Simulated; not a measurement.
**LaSi4Ni9: elastic constants**

The task, for LaSi4Ni9: relax to small forces and stress and compute the elastic constants.

Computed with an electronic-structure code (DFT PBEsol, scalar-relativistic, plane waves, PAW, unless a step's input says otherwise).

1 further run of the same task is left out (set aside as unsound or not needed).

**Experimental background.**

“Single-ion Kondo behavior of a novel Kondo lattice, CeNi9Si4”, 2006, arxiv:cond-mat/0601577 reports, for a bulk crystal of LaSi4Ni9: lattice constant a 7.858 Å; lattice constant c 11.462 Å.

How close the calculation comes is told below.

**1. The structure to begin with**

Symmetry: I4/mcm, No. 140, tetragonal system. The conventional cell has a = 7.771 Å, b = 7.771 Å, c = 11.326 Å, α = 90.00°, β = 90.00°, γ = 90.00°. La (site symmetry 422) has 16 Ni at 3.14 to 3.29 Å and 8 Si at 3.25 Å in its first shell of neighbours. Si (site symmetry m) has 9 Ni at 2.29 to 2.48 Å and 1 Si at 2.66 Å and 2 La at 3.25 Å in its first shell of neighbours. Around Ni (site symmetry mmm) lie 4 Si at 2.30 Å and 8 Ni at 2.36 to 2.52 Å. Ni (site symmetry m) is surrounded by 4 Si at 2.29 to 2.47 Å and 5 Ni at 2.50 to 2.52 Å. Around Ni (site symmetry m) lie 6 Ni at 2.36 to 2.50 Å and 4 Si at 2.44 to 2.48 Å.

Coordinates:

```cif
data_structure
_symmetry_space_group_name_H-M 'P 1'
_symmetry_Int_Tables_number 1
_cell_length_a 7.8904
_cell_length_b 7.8904
_cell_length_c 7.8904
_cell_angle_alpha 121.002
_cell_angle_beta 121.002
_cell_angle_gamma 88.274
_cell_volume 341.93
loop_
_atom_site_label
_atom_site_type_symbol
_atom_site_fract_x
_atom_site_fract_y
_atom_site_fract_z
_atom_site_occupancy
La1 La 0.25000 0.25000 0.00000 1
La2 La 0.75000 0.75000 0.00000 1
Si1 Si 0.78848 0.28848 0.84197 1
Si2 Si 0.28848 0.44652 0.50000 1
Si3 Si 0.44652 0.94652 0.15803 1
Si4 Si 0.94652 0.78848 0.50000 1
Si5 Si 0.71152 0.55348 0.50000 1
Si6 Si 0.21152 0.71152 0.15803 1
Si7 Si 0.05348 0.21152 0.50000 1
Si8 Si 0.55348 0.05348 0.84197 1
Ni1 Ni 0.50000 0.00000 0.50000 1
Ni2 Ni 0.00000 0.50000 0.50000 1
Ni3 Ni 0.31352 0.81352 0.75864 1
Ni4 Ni 0.81352 0.05488 0.50000 1
Ni5 Ni 0.05488 0.55488 0.24136 1
Ni6 Ni 0.55488 0.31352 0.50000 1
Ni7 Ni 0.18648 0.94512 0.50000 1
Ni8 Ni 0.68648 0.18648 0.24136 1
Ni9 Ni 0.44512 0.68648 0.50000 1
Ni10 Ni 0.94512 0.44512 0.75864 1
Ni11 Ni 0.20454 0.06864 0.27319 1
Ni12 Ni 0.06864 0.79546 0.86410 1
Ni13 Ni 0.79546 0.93136 0.72681 1
Ni14 Ni 0.93136 0.20454 0.13590 1
Ni15 Ni 0.29546 0.56864 0.86410 1
Ni16 Ni 0.43136 0.29546 0.72681 1
Ni17 Ni 0.70454 0.43136 0.13590 1
Ni18 Ni 0.56864 0.70454 0.27319 1
```

It is the result of an earlier relaxation at this level (volume 12.21 Å³/atom; gap on the mesh: none (metal)).

**2. Tight relaxation for the response runs, with the smearing for a metal**

Response functions are second derivatives at a minimum, so forces and stress are first brought close to zero on the mesh and occupations that the response runs use.

File input.yaml:

```yaml
crystal:
  lattice:
    - [-3.8853050843, 3.8853050843, 5.6627553827]
    - [3.8853050843, -3.8853050843, 5.6627553827]
    - [3.8853050843, 3.8853050843, -5.6627553827]
  atoms:
    - { symbol: La, position: [0.25, 0.25, 0.0] }
    - { symbol: La, position: [0.75, 0.75, 0.0] }
    - { symbol: Si, position: [0.7884823838, 0.2884823838, 0.8419651301] }
    - { symbol: Si, position: [0.2884823838, 0.4465172536, 0.5] }
    - { symbol: Si, position: [0.4465172536, 0.9465172536, 0.1580348699] }
    - { symbol: Si, position: [0.9465172536, 0.7884823838, 0.5] }
    - { symbol: Si, position: [0.7115176162, 0.5534827464, 0.5] }
    - { symbol: Si, position: [0.2115176162, 0.7115176162, 0.1580348699] }
    - { symbol: Si, position: [0.0534827464, 0.2115176162, 0.5] }
    - { symbol: Si, position: [0.5534827464, 0.0534827464, 0.8419651301] }
    - { symbol: Ni, position: [0.5, 0.0, 0.5] }
    - { symbol: Ni, position: [0.0, 0.5, 0.5] }
    - { symbol: Ni, position: [0.3135218901, 0.8135218901, 0.7586394421] }
    - { symbol: Ni, position: [0.8135218901, 0.054882448, 0.5] }
    - { symbol: Ni, position: [0.054882448, 0.554882448, 0.2413605579] }
    - { symbol: Ni, position: [0.554882448, 0.3135218901, 0.5] }
    - { symbol: Ni, position: [0.1864781099, 0.945117552, 0.5] }
    - { symbol: Ni, position: [0.6864781099, 0.1864781099, 0.2413605579] }
    - { symbol: Ni, position: [0.445117552, 0.6864781099, 0.5] }
    - { symbol: Ni, position: [0.945117552, 0.445117552, 0.7586394421] }
    - { symbol: Ni, position: [0.204544032, 0.068642851, 0.273186883] }
    - { symbol: Ni, position: [0.068642851, 0.795455968, 0.864098819] }
    - { symbol: Ni, position: [0.795455968, 0.931357149, 0.726813117] }
    - { symbol: Ni, position: [0.931357149, 0.204544032, 0.135901181] }
    - { symbol: Ni, position: [0.295455968, 0.568642851, 0.864098819] }
    - { symbol: Ni, position: [0.431357149, 0.295455968, 0.726813117] }
    - { symbol: Ni, position: [0.704544032, 0.431357149, 0.135901181] }
    - { symbol: Ni, position: [0.568642851, 0.704544032, 0.273186883] }
basis:
  ecutwfc: 420
kpoints:
  mp_grid: { grid: [6, 6, 6] }
hamiltonian:
  xc: pbesol
scf:
  occupations: { method: fermi_dirac, width: 0.15 }
output:
  forces: true
  stress: true
  eigenvalues: true
relax:
  adjacent_minimum: "off"
  f_tol: 0.001
  max_steps: 60
  cell: { stress_tol: 0.01 }
```

The run is started by

```sh
$ dft run input.yaml --threads 8 --pin off --max-ram 22528MiB --backend cpu --events-out ev --progress --plain --runs-dir out
```

What it wrote:

```text
Warning: RAYON_NUM_THREADS=8 ignored (pool sized by the plan → 8); use --threads N
band count auto-derived: 231 (N_el = 378.0; filled up to band 189; 227 by the electrons, moments and atoms)
Engine: dft, x86_64-unknown-linux-gnu
Pseudopotentials: kind: paw
Pseudopotential: La, paw, valence charge 11, recommended cutoff 420 eV (normal), La.paw
Pseudopotential: Si, paw, valence charge 4, recommended cutoff 420 eV (normal), Si.paw
Pseudopotential: Ni, paw, valence charge 18, recommended cutoff 420 eV (normal), Ni.paw
Functional definition: PBEsol
  exchange = pbesol_x
  correlation = pbesol_c
Crystal: 28 atoms, lattice volume = 341.931 Å³
Basis set: ecut = 420 eV, 6663 PW (Γ), exchange–correlation on 108×108×108 points (8 copies of the dense FFT grid, shifted against one another)
Bands: 231, of which v1, the nominal top of the filled ones, is band 189 counted from 1 (188 counted from 0)
Symmetry: 16 space group operations
Space group: I4/mcm (ITA 140), of the structure as read, at distance tolerance 7.0e-5 Å
k-points: 30 of 216
Non-local potential: La, projectors of the file, l = 0: 3, l = 1: 2, l = 2: 2, l = 3: 3
Non-local potential: Si, projectors of the file, l = 0: 2, l = 1: 2, l = 2: 2
Non-local potential: Ni, projectors of the file, l = 0: 3, l = 1: 2, l = 2: 3, l = 3: 1
PAW form: soft (Blöchl's): semilocal exchange-correlation on the pseudo side does not see the compensation charge
PAW frozen core: La, regenerated for the run's functional, and the local potential with it (the file was generated under x = pbe(κ = 0.804, μ = 0.2195149727645171), c = pbe(β = 0.06672455060314922))
PAW frozen core: Si, regenerated for the run's functional, and the local potential with it (the file was generated under x = pbe(κ = 0.804, μ = 0.2195149727645171), c = pbe(β = 0.06672455060314922))
PAW frozen core: Ni, regenerated for the run's functional, and the local potential with it (the file was generated under x = pbe(κ = 0.804, μ = 0.2195149727645171), c = pbe(β = 0.06672455060314922))
PAW one-centre angular grid: La, 590 points (default); XC on 64 Gauss nodes
PAW one-centre angular grid: Si, 110 points (default); XC on 64 Gauss nodes
PAW one-centre angular grid: Ni, 590 points (default); XC on 64 Gauss nodes
Initial density: superposition of atomic densities (neutral atoms: chi_scale 0, normalization atom), corrected by the library's trained network
Initial wavefunctions: pseudopotential atomic-orbital guess
Functional: x = pbesol(κ = 0.804, μ = 0.12345679012345678), c = pbesol(β = 0.046)
SCF iter   1: F=—  HF=-121803.117637 eV  |F-HF|=—  |Δ(HF+E_count)|=         —  Δρ=2.94e-2  dr2=2.02e0  ethr=1.77e-3  ⟨swp⟩=5.0  Hψ=24773  notcnv=0  defer=18
preconditioner: auto → Kerker (q_TF=auto, 2.774 Å⁻¹)  [metal: Δε(μ)=0.001 eV  Ē_g=6.508 eV  σ=0.150 eV  W_gap=0.00  n_scr=120 (ndim 8)  ℏωp=30.5 eV  f_vac=0.000  D(μ)=21.16/eV (n_scr^D=198)]
SCF iter   2: F=—  HF=-121802.903472 eV  |F-HF|=—  |Δ(HF+E_count)|=   2.14e-1  Δρ=7.60e-3  dr2=2.01e-1  ethr=5.34e-4  ⟨swp⟩=2.0  Hψ=8900  notcnv=0  defer=79
SCF iter   3: F=—  HF=-121802.881927 eV  |F-HF|=—  |Δ(HF+E_count)|=   2.15e-2  Δρ=2.24e-3  dr2=2.86e-2  ethr=5.30e-5  ⟨swp⟩=2.0  Hψ=9052  notcnv=0  defer=79
SCF iter   4: F=—  HF=-121802.878463 eV  |F-HF|=—  |Δ(HF+E_count)|=   3.46e-3  Δρ=5.25e-4  dr2=1.86e-3  ethr=7.56e-6  ⟨swp⟩=1.7  Hψ=6882  notcnv=0  defer=79
SCF iter   5: F=—  HF=-121802.878435 eV  |F-HF|=—  |Δ(HF+E_count)|=   2.81e-5  Δρ=3.00e-4  dr2=2.41e-4  ethr=4.92e-7  ⟨swp⟩=2.5  Hψ=10195  notcnv=0  defer=79
SCF iter   6: F=—  HF=-121802.878392 eV  |F-HF|=—  |Δ(HF+E_count)|=   4.26e-5  Δρ=1.08e-4  dr2=5.40e-5  ethr=6.37e-8  ⟨swp⟩=2.0  Hψ=11317  notcnv=0  defer=79
SCF iter   7: F=—  HF=-121802.878228 eV  |F-HF|=—  |Δ(HF+E_count)|=   1.64e-4  Δρ=3.48e-5  dr2=6.65e-6  ethr=1.43e-8  ⟨swp⟩=1.2  Hψ=7076  notcnv=0  defer=79
SCF iter   8: F=—  HF=-121802.878228 eV  |F-HF|=—  |Δ(HF+E_count)|=   6.30e-7  Δρ=9.03e-6  dr2=2.50e-7  ethr=1.76e-9  ⟨swp⟩=1.9  Hψ=9555  notcnv=0  defer=79
SCF iter   9: F=-121802.878227 eV  HF=-121802.878228 eV  |F-HF|=5.71e-8  |Δ(HF+E_count)|=   4.44e-8  Δρ=4.33e-6  dr2=6.27e-8  ethr=2.65e-11  ⟨swp⟩=9.4  Hψ=30156  notcnv=0
SCF 1 converged in 9 iterations: F = -121802.878227 eV  dr2 = 6.27e-8
relax step   1: F+E_penalty+E_count = -121802.87822747 eV  Δ(F+E_penalty+E_count) = +0.000e0 eV  max|allowed force component| = 4.664e-2 eV/Å  Δτ_max = 0.0000 Å  P = +0.398 GPa  Ω = 341.931 Å³  (9 SCF iters, dr2 threshold 1.00e-7 eV, accepted)
[... 13 lines left out ...]
relax step   2: F+E_penalty+E_count = -121802.87981907 eV  Δ(F+E_penalty+E_count) = -1.592e-3 eV  max|allowed force component| = 3.056e-2 eV/Å  Δτ_max = 0.0018 Å  P = +0.168 GPa  Ω = 342.318 Å³  energy of the carried Pulay correction = -1.106e-4 eV  (6 SCF iters, dr2 threshold 5.47e-7 eV, accepted)
[... 11 lines left out ...]
relax step   3: F+E_penalty+E_count = -121802.88132931 eV  Δ(F+E_penalty+E_count) = -1.510e-3 eV  max|allowed force component| = 1.090e-2 eV/Å  Δτ_max = 0.0050 Å  P = -0.063 GPa  Ω = 342.694 Å³  energy of the carried Pulay correction = -2.179e-4 eV  (6 SCF iters, dr2 threshold 1.16e-7 eV, accepted)
[... 10 lines left out ...]
relax step   4: F+E_penalty+E_count = -121802.88149590 eV  Δ(F+E_penalty+E_count) = -1.666e-4 eV  max|allowed force component| = 5.905e-3 eV/Å  Δτ_max = 0.0020 Å  P = -0.003 GPa  Ω = 342.606 Å³  energy of the carried Pulay correction = -1.927e-4 eV  (6 SCF iters, dr2 threshold 1.35e-8 eV, accepted)
[... 10 lines left out ...]
relax step   5: F+E_penalty+E_count = -121802.88151882 eV  Δ(F+E_penalty+E_count) = -2.292e-5 eV  max|allowed force component| = 5.436e-4 eV/Å  Δτ_max = 0.0003 Å  P = +0.001 GPa  Ω = 342.588 Å³  energy of the carried Pulay correction = -1.877e-4 eV  (6 SCF iters, dr2 threshold 2.18e-9 eV, accepted)
[... 16 lines left out ...]
relax step   6: F+E_penalty+E_count = -121802.88169362 eV  Δ(F+E_penalty+E_count) = -1.748e-4 eV  max|allowed force component| = 5.382e-4 eV/Å  Δτ_max = 0.0000 Å  P = +0.001 GPa  Ω = 342.588 Å³  stress off target by 1.98e-3 GPa  SCF on the basis re-selected at this cell (its energy is not comparable with the rows above)  (9 SCF iters)
basis re-selected at this cell: Δ(F+E_penalty+E_count) = -1.748e-4 eV, ΔP = +0.000 GPa vs the last step (what re-selecting the basis moved, of the pressure what is left beyond the Pulay correction that the steps carried, after the strain that the cell walked since its last selection, with what the two solves' SCF thresholds leave and, on support functions, any second-order correction that the steps lacked; it is no measure of the basis error at this ecutwfc). This SCF's stress stands 1.98e-3 GPa from its target on what of the cell is left free (relax.cell.stress_tol is 1.00e-2 GPa) and its largest allowed force component is 5.38e-4 eV/Å (relax.f_tol is 1.00e-3 eV/Å): within both
SCF converged after 9 iterations
Free energy (F): -121802.881694 eV
Harris-Foulkes:  -121802.881694 eV  (|F-HF|=1.46e-11)
Internal energy: -121801.342954 eV  (E = F + TS)
E sigma→0 (E₀):  -121802.112324 eV
Entropy (-TS):   -1.538740 eV (-54.955 meV/atom)
Fermi energy:    16.389391 eV
--- Per-component energies (eV) ---
  E_band       = -5374.698157
  E_kinetic    = 5870.720556
  E_local      = -79687.202936  (includes V_loc(G=0)·N_el)
  E_nonlocal   = 11848.097855
  E_hartree    = 34429.852891
  E_xc         = -2268.495293
  E_vxc        = -2681.888399  (∫ρ·V_xc dr)
  E_paw        = -43363.313695  (= ΣΔE_a)
  E_vpaw       = -9584.139418  (= ΣTr[D̂ρ^β])
  E_aug_tail   = 0.008391  (compensation charges beyond the density's cutoff)
  E_ewald      = -48635.153427
  E_core_change = 4.142703  (= ΣΔE_core)
  E_smearing   = -1.538740  (= −TS)
  E_closure    = -0.000000  (closes the sum)
  Σ components = -121802.881694   (vs F -121802.881694, Δ=0.00e0)
--- Forces (eV/Å), atoms counted from 1 ---
  atom   1  La     0.00000000    -0.00000000     0.00000000
  atom   2  La    -0.00000000     0.00000000     0.00000000
  atom   3  Si    -0.00011577    -0.00011577    -0.00012551
  atom   4  Si     0.00011577    -0.00011577    -0.00012551
  atom   5  Si     0.00011577     0.00011577    -0.00012551
  atom   6  Si    -0.00011577     0.00011577    -0.00012551
  atom   7  Si    -0.00011577     0.00011577     0.00012551
  atom   8  Si     0.00011577     0.00011577     0.00012551
  atom   9  Si     0.00011577    -0.00011577     0.00012551
  atom  10  Si    -0.00011577    -0.00011577     0.00012551
  atom  11  Ni    -0.00000000     0.00000000     0.00000000
  atom  12  Ni    -0.00000000    -0.00000000    -0.00000000
  atom  13  Ni     0.00006126     0.00006126    -0.00053824
  atom  14  Ni    -0.00006126     0.00006126    -0.00053824
  atom  15  Ni    -0.00006126    -0.00006126    -0.00053824
  atom  16  Ni     0.00006126    -0.00006126    -0.00053824
  atom  17  Ni     0.00006126    -0.00006126     0.00053824
  atom  18  Ni    -0.00006126    -0.00006126     0.00053824
  atom  19  Ni    -0.00006126     0.00006126     0.00053824
  atom  20  Ni     0.00006126     0.00006126     0.00053824
  atom  21  Ni    -0.00018914     0.00001538    -0.00000000
  atom  22  Ni    -0.00001538    -0.00018914     0.00000000
  atom  23  Ni     0.00018914    -0.00001538    -0.00000000
  atom  24  Ni     0.00001538     0.00018914     0.00000000
  atom  25  Ni    -0.00018914    -0.00001538    -0.00000000
  atom  26  Ni    -0.00001538     0.00018914     0.00000000
  atom  27  Ni     0.00018914     0.00001538     0.00000000
  atom  28  Ni     0.00001538    -0.00018914     0.00000000
  max |Σ_I F_I| component: 2.64e-17 eV/Å
--- Stress (GPa, compression-positive) ---
        0.001981       0.000000       0.000000
        0.000000       0.001981       0.000000
       -0.000000       0.000000      -0.001268
  P = ⅓ Tr σ = 0.0009 GPa (0.009 kbar)
--- Band table (eV; the first three rows and the last of 30) ---
  k-point 0: bands = ["-86.8676", "-86.8676", "-86.6545", "-86.6535", "-86.6479", "-86.6479", "-86.6474", "-86.6474", "-86.6434", "-86.6426", "-86.6209", "-86.6166", "-86.6106", "-86.6106", "-86.6057", "-86.6057", "-86.5995", "-86.5949", "-47.5967", "-47.5967", "-47.3971", "-47.3971", "-47.3625", "-47.3621", "-47.3241", "-47.3059", "-47.3055", "-47.3015", "-47.2843", "-47.2843", "-47.2766", "-47.2766", "-47.2580", "-47.2580", "-47.2506", "-47.2506", "-47.2498", "-47.2423", "-47.2228", "-47.2184", "-47.2057", "-47.2057", "-47.2034", "-47.2015", "-47.1978", "-47.1978", "-47.1966", "-47.1949", "-47.1689", "-47.1621", "-47.1488", "-47.1423", "-47.1423", "-47.1396", "-47.1283", "-47.1260", "-47.1260", "-47.1078", "-47.1030", "-47.1013", "-47.1013", "-47.1008", "-47.0932", "-47.0888", "-47.0888", "-47.0866", "-47.0866", "-47.0753", "-47.0712", "-47.0632", "-47.0632", "-47.0273", "-15.4712", "-15.4684", "0.4962", "0.4962", "0.5667", "0.5667", "0.6553", "0.6667", "4.4730", "6.3229", "6.4158", "6.4158", "7.7034", "8.0804", "8.0804", "8.4539", "9.1081", "9.3333", "10.2027", "10.2027", "10.4128", "10.5749", "10.9322", "11.5924", "11.5924", "11.6006", "11.6820", "12.0576", "12.0576", "12.0895", "12.0895", "12.1839", "12.2749", "12.3322", "12.4397", "12.4532", "12.6813", "12.6813", "12.7244", "12.8952", "12.9138", "12.9138", "13.0503", "13.0511", "13.0531", "13.0531", "13.3455", "13.3455", "13.3523", "13.3760", "13.3866", "13.4026", "13.4125", "13.4125", "13.5266", "13.5454", "13.5645", "13.6065", "13.6065", "13.6447", "13.6638", "13.6638", "13.7967", "13.7967", "13.8648", "13.8775", "14.0014", "14.0971", "14.1776", "14.1779", "14.2244", "14.2342", "14.2690", "14.2844", "14.3623", "14.3846", "14.3846", "14.3879", "14.4084", "14.4540", "14.5340", "14.5340", "14.5626", "14.6071", "14.6071", "14.6789", "14.7309", "14.7309", "14.7354", "14.7354", "14.7791", "14.8070", "15.0105", "15.0343", "15.0343", "15.1014", "15.1014", "15.2253", "15.2470", "15.3454", "15.3454", "15.3918", "15.3918", "15.4593", "15.4593", "15.5221", "15.5753", "15.6085", "15.7493", "15.7493", "15.7509", "15.8941", "16.2377", "16.3008", "16.3008", "16.3195", "16.3564", "16.4675", "16.4675", "16.6756", "16.9270", "17.1398", "17.1398", "17.9838", "18.0513", "18.2122", "18.4772", "18.4870", "18.4870", "18.6889", "18.6889", "18.8195", "18.8308", "18.8308", "18.9239", "19.0567", "19.1706", "19.1984", "19.1984", "19.2637", "19.3097", "19.3097", "19.4026", "19.4594", "19.8048", "19.8048", "19.9067", "19.9661", "19.9661", "20.3201", "20.4252", "20.4252", "20.5244", "20.6531", "20.6531", "20.8644", "21.0096", "21.0096", "21.1155"]
[... 3 lines left out ...]
--- Relaxed structure (5 steps of the walk, 5 accepted, 1 SCFs on fresh bases) ---
  F+E_penalty+E_count = -121802.88169362 eV   max|allowed force component| = 5.382e-4 eV/Å   (the final SCF, on the basis selected at the relaxed cell)
  cell:  # Å, volume = 342.5884 Å³
    - [-3.8873394448860457, 3.8873394448860457, 5.667712258927153]
    - [3.8873394448860457, -3.8873394448860457, 5.667712258927153]
    - [3.8873394448860457, 3.8873394448860457, -5.667712258927153]
  atoms:
    - { symbol: La, position: [0.25, 0.25, -2.553824149780523e-21] }
    - { symbol: La, position: [0.75, 0.75, -2.5538241497805182e-21] }
    - { symbol: Si, position: [0.7889189808102859, 0.2889189808102859, 0.842387312454624] }
    - { symbol: Si, position: [0.2889189808102859, 0.44653166835566194, 0.5] }
    - { symbol: Si, position: [0.44653166835566194, 0.9465316683556619, 0.15761268754537597] }
    - { symbol: Si, position: [0.9465316683556619, 0.7889189808102859, 0.5] }
    - { symbol: Si, position: [0.711081019189714, 0.5534683316443381, 0.5] }
    - { symbol: Si, position: [0.21108101918971406, 0.711081019189714, 0.157612687545376] }
    - { symbol: Si, position: [0.05346833164433805, 0.21108101918971411, 0.5] }
    - { symbol: Si, position: [0.5534683316443378, 0.05346833164433806, 0.842387312454624] }
    - { symbol: Ni, position: [0.5, 5.222567439029991e-21, 0.5] }
    - { symbol: Ni, position: [1.796705774690279e-21, 0.5, 0.5] }
    - { symbol: Ni, position: [0.3124812495398485, 0.8124812495398486, 0.7572222504428008] }
    - { symbol: Ni, position: [0.8124812495398486, 0.05525899909704782, 0.5000000000000001] }
    - { symbol: Ni, position: [0.05525899909704779, 0.5552589990970478, 0.24277774955719927] }
    - { symbol: Ni, position: [0.5552589990970478, 0.31248124953984846, 0.5] }
    - { symbol: Ni, position: [0.1875187504601515, 0.9447410009029522, 0.5] }
    - { symbol: Ni, position: [0.6875187504601515, 0.18751875046015148, 0.24277774955719927] }
    - { symbol: Ni, position: [0.4447410009029522, 0.6875187504601515, 0.5] }
    - { symbol: Ni, position: [0.9447410009029522, 0.44474100090295227, 0.7572222504428008] }
    - { symbol: Ni, position: [0.20411062821959372, 0.06919462612518351, 0.27330525434477726] }
    - { symbol: Ni, position: [0.06919462612518351, 0.7958893717804062, 0.8650839979055898] }
    - { symbol: Ni, position: [0.7958893717804064, 0.9308053738748165, 0.7266947456552229] }
    - { symbol: Ni, position: [0.9308053738748165, 0.2041106282195937, 0.13491600209441018] }
    - { symbol: Ni, position: [0.2958893717804063, 0.5691946261251837, 0.8650839979055898] }
    - { symbol: Ni, position: [0.4308053738748165, 0.2958893717804063, 0.7266947456552229] }
    - { symbol: Ni, position: [0.7041106282195937, 0.43080537387481643, 0.1349160020944102] }
    - { symbol: Ni, position: [0.5691946261251837, 0.7041106282195938, 0.27330525434477726] }
```

Run time: 87 s. Hardware: 8 threads of Intel Xeon 6975P-C (Granite Rapids), shared host; peak memory 4.3 GiB.

Relaxation path:

| step | energy from step 1 (eV/cell) | largest force component (eV/Å) | pressure (GPa) | volume (Å³) |
| --- | --- | --- | --- | --- |
| 1 | 0.0000 | 0.0466 | 0.40 | 341.93 |
| 2 | -0.0016 | 0.0306 | 0.17 | 342.32 |
| 3 | -0.0031 | 0.0109 | -0.06 | 342.69 |
| 4 | -0.0033 | 0.0059 | 0.00 | 342.61 |
| 5 | -0.0033 | 0.0005 | 0.00 | 342.59 |
| 6 | -0.0035 | 0.0005 | 0.00 | 342.59 |

Step 1 is the start. Step 6 repeats the geometry before it on a plane-wave basis chosen anew for that cell, so its energy need not be comparable with the rows above.

|  | before | after | change |
| --- | --- | --- | --- |
| a (Å) | 7.890 | 7.896 | +0.1 % |
| b (Å) | 7.890 | 7.896 | +0.1 % |
| c (Å) | 7.890 | 7.896 | +0.1 % |
| α (°) | 121.00 | 121.01 | 0.0 % |
| β (°) | 121.00 | 121.01 | 0.0 % |
| γ (°) | 88.27 | 88.25 | 0.0 % |
| volume (Å³/atom) | 12.21 | 12.24 | +0.2 % |
| shortest distance (Å) | 2.292 | 2.297 | +0.2 % |
| space group (0.01 Å) | I4/mcm | I4/mcm | same |

Forces and stress were held to the start's 16 operations: a distortion of lower symmetry was not tested.

[end of part 1 of 2]
